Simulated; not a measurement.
# Os: response to strain

Os is deformed so: equal xy, yz and zx engineering shear strains of -1 %. What stress and forces result, by PAW and all-electron datasets made for the crystal?

Method: DFT PBE, scalar-relativistic.

3 further runs of the same task are left out: 3 that didn't finish.

### 1 Starting point

It takes space group P6_3/mmc (No. 194, hexagonal). Conventional cell: a = 2.734 Å, b = 2.734 Å, c = 4.320 Å, α = 90.00°, β = 90.00°, γ = 120.00°. Os (site symmetry -6m2) has 12 Os at 2.68 to 2.73 Å as nearest neighbours.

As a file:

```
Os
1.0
     2.73410    0.00000    0.00000
    -1.36705    2.36780    0.00000
     0.00000    0.00000    4.31970
Os
2
Direct
  0.33333 0.66667 0.25000
  0.66667 0.33333 0.75000
```

Atoms are numbered in the order of the input: Os1, Os2.

### 2 The deformed structure

Space group P6_3/mmc before, P-1 after.

### 3 Frozen-core PAW

File input.yaml:

```yaml
crystal:
  lattice:
    - [2.7340999755, -0.0136704999, -0.0136704999]
    - [-1.378888988, 2.3746352852, -0.0050037502]
    - [-0.0215985, -0.0215985, 4.3197]
  atoms:
    - { symbol: Os, position: [0.3333333333, 0.6666666667, 0.25] }
    - { symbol: Os, position: [0.6666666667, 0.3333333333, 0.75] }
kpoints:
  mp_grid: { grid: [15, 15, 9] }
scf:
  occupations: { method: fermi_dirac, width: 0.05 }
hamiltonian:
  xc: pbe
  pseudopotentials: { kind: paw }
output:
  forces: true
  stress: true
  eigenvalues: true
  efg: { contact_densities: true }
```

Run with:

```sh
> dft run input.yaml --threads 1 --pin off --max-ram 3072MiB --backend cpu --events-out ev --progress --plain --runs-dir out
```

Output (excerpt; [...] marks lines left out):

```text
Os: output.efg is read without spin–orbit coupling, which moves field gradients at and beside such atoms by some per cent and up to a factor of two; PAW files take it under magnetization.noncollinear and magnetization.spin_orbit
[...]
Pseudopotentials: kind: paw
Pseudopotential: Os, paw, valence charge 16, recommended cutoff 420 eV (normal)
Functional definition: PBE
[...]
Crystal: 2 atoms, lattice volume = 27.963 Å³
Basis set: ecut = 420 eV, 553 PW (Γ), exchange–correlation on 40×40×60 points (8 copies of the dense FFT grid, shifted against one another)
Bands: 20, of which v1, the nominal top of the filled ones, is band 16 counted from 1 (15 counted from 0)
Symmetry: 2 space group operations
Space group: P-1 (ITA 2), of the structure as read, at distance tolerance 3.0e-5 Å
k-points: 1013 of 2025
[...]
SCF iter   1: F=—  HF=-22769.076364 eV  |F-HF|=—  |Δ(HF+E_count)|=         —  Δρ=9.32e-3  dr2=8.36e-3  ethr=1.77e-3  ⟨swp⟩=4.9  Hψ=79192  notcnv=0
[...]
SCF iter   6: F=-22769.081096 eV  HF=-22769.081096 eV  |F-HF|=1.60e-9  |Δ(HF+E_count)|=  2.91e-11  Δρ=1.80e-6  dr2=1.87e-9  ethr=1.70e-11  ⟨swp⟩=1.5  Hψ=61434  notcnv=0
[...]
SCF converged after 6 iterations
Free energy (F): -22769.081096 eV
[...]
E sigma→0 (E₀):  -22769.076910 eV
Entropy (-TS):   -0.008371 eV (-4.186 meV/atom)
Fermi energy:    26.025857 eV
[...]
--- Forces (eV/Å), atoms counted from 1 ---
  atom   1  Os     0.03928541     0.00041171     0.00511347
  atom   2  Os    -0.03928541    -0.00041171    -0.00511347
[...]
--- Stress (GPa, compression-positive) ---
        8.429563       2.839697       2.723571
        2.839697       8.482465       2.721724
        2.723571       2.721724       9.424536
  P = ⅓ Tr σ = 8.7789 GPa (87.789 kbar)
--- PAW observables at the nuclei: V_zz in 10²¹ V/m², potentials from the cell's mean, atoms counted from 1 ---
  atom   1  Os V_zz =    -6.174051   η = 0.2706   by run symmetry: allowed
            electrostatic potential = -15470.074980 V   contact ρ = 10311556.888510 e/Å³
  atom   2  Os V_zz =    -6.174051   η = 0.2706   by run symmetry: allowed
            electrostatic potential = -15470.074980 V   contact ρ = 10311556.888510 e/Å³
--- Band table (eV; the first three rows and the last of 1013) ---
  k-point 0: bands = ["-60.5667", "-60.4497", "-20.5890", "-19.6563", "-19.6413", "-19.4781", "-19.4659", "-19.4110", "15.0767", "18.2250", "22.8625", "23.0834", "23.2225", "23.7175", "23.9150", "24.4452", "24.5098", "26.0473", "27.6997", "27.7609"]
[...]
```

Run time: 12 s. Hardware: 1 thread of Intel Xeon 6975P-C (Granite Rapids), shared host; peak memory 0.73 GiB.

Result: pressure 8.78 GPa; no gap; largest force 0.040 eV/Å; Vzz Os1 -6.17 (η = 0.27) (10²¹ V/m²).

### 4 All-electron PAW on datasets made for the crystal

input.yaml, as its differences from that of step 3:

```diff
@@ -14,3 +14,3 @@
   xc: pbe
-  pseudopotentials: { kind: paw }
+  pseudopotentials: { kind: all_electron, datasets: crystal }
 output:
```

Run with:

```sh
> dft run input.yaml --threads 1 --pin off --max-ram 3072MiB --backend cpu --events-out ev --progress --plain --runs-dir out
```

Output (excerpt; [...] marks lines left out):

```text
[...]
band count auto-derived: 13 (N_el = 16.0; filled up to band 8; 12 by the electrons, moments and atoms)
Os: output.efg is read without spin–orbit coupling, which moves field gradients at and beside such atoms by some per cent and up to a factor of two; PAW files take it under magnetization.noncollinear and magnetization.spin_orbit
[...]
Pseudopotentials: kind: all_electron
Pseudopotential: Os, paw, valence charge 30, recommended cutoff 320 eV (normal), Koelling and Harmon's equation, gaussian nucleus
[... 1 set-up line as earlier in the session ...]
[...]
Crystal: 2 atoms, lattice volume = 27.963 Å³
Basis set: ecut = 320 eV, 369 PW (Γ), exchange–correlation on 32×36×54 points (8 copies of the dense FFT grid, shifted against one another)
Bands: 13, of which v1, the nominal top of the filled ones, is band 8 counted from 1 (7 counted from 0)
[... 1 set-up line as earlier in the session ...]
[...]
  atom   1  Os     0.03932007     0.00041154     0.00526498
  atom   2  Os    -0.03932007    -0.00041154    -0.00526498
[...]
--- Stress (GPa, compression-positive) ---
        8.416063       2.837614       2.722089
        2.837614       8.468948       2.720315
        2.722089       2.720315       9.399211
  P = ⅓ Tr σ = 8.7614 GPa (87.614 kbar)
  It holds what live shells' own plane waves past their cutoff add
--- PAW observables at the nuclei: V_zz in 10²¹ V/m², potentials from the cell's mean, atoms counted from 1 ---
  atom   1  Os V_zz =    -6.217042   η = 0.2699   by run symmetry: allowed
            electrostatic potential = -15470.006422 V   contact ρ = 10306068.611173 e/Å³
  atom   2  Os V_zz =    -6.217042   η = 0.2699   by run symmetry: allowed
            electrostatic potential = -15470.006422 V   contact ρ = 10306068.611173 e/Å³
--- Band table (eV; the first three rows and the last of 1013) ---
  k-point 0: bands = ["21.8024", "24.9454", "29.5814", "29.8022", "29.9421", "30.4360", "30.6335", "31.1638", "31.2284", "32.7663", "34.4162"]
[...]
```

Wall time 58 s (1 thread of Intel Xeon 6975P-C (Granite Rapids), shared host); peak memory 1.5 GiB.

Read from it: pressure 8.76 GPa; no gap; largest force 0.040 eV/Å; Vzz Os1 -6.22 (η = 0.27) (10²¹ V/m²).

### 5 Side by side

Stress (GPa, compression positive):

| method | xx | yy | zz | yz | xz | xy |
| --- | --- | --- | --- | --- | --- | --- |
| PAW | 8.43 | 8.48 | 9.42 | 2.72 | 2.72 | 2.84 |
| crystal datasets | 8.42 | 8.47 | 9.40 | 2.72 | 2.72 | 2.84 |

Forces (eV/Å):

| atom | PAW x | PAW y | PAW z | crystal datasets x | crystal datasets y | crystal datasets z |
| --- | --- | --- | --- | --- | --- | --- |
| Os1 | 0.039 | 0.000 | 0.005 | 0.039 | 0.000 | 0.005 |
| Os2 | -0.039 | 0.000 | -0.005 | -0.039 | 0.000 | -0.005 |

```
          method  pressure (GPa)  largest force (eV/Å)  Vzz Os1 (10²¹ V/m²)  SCF cycles, all passes  time
             PAW            8.78                 0.040                -6.17                       6  12 s
crystal datasets            8.76                 0.040                -6.22                       8  58 s
```

### 6 Results

| quantity | value |
| --- | --- |
| pressure | PAW 8.78, crystal datasets 8.76 GPa |
| largest shear or deviatoric stress (PAW) | 2.84 GPa |

The largest part of the stress beyond the pressure is 2.84 GPa in size, in the xy component; the atoms are carried along and not relaxed. No run of the undeformed cell stands beside it, so the pressure holds what the given cell had before the change. Spin-orbit coupling is left out, though the cell holds Os; in elements this heavy it can shift bands and gaps by tenths of an eV.
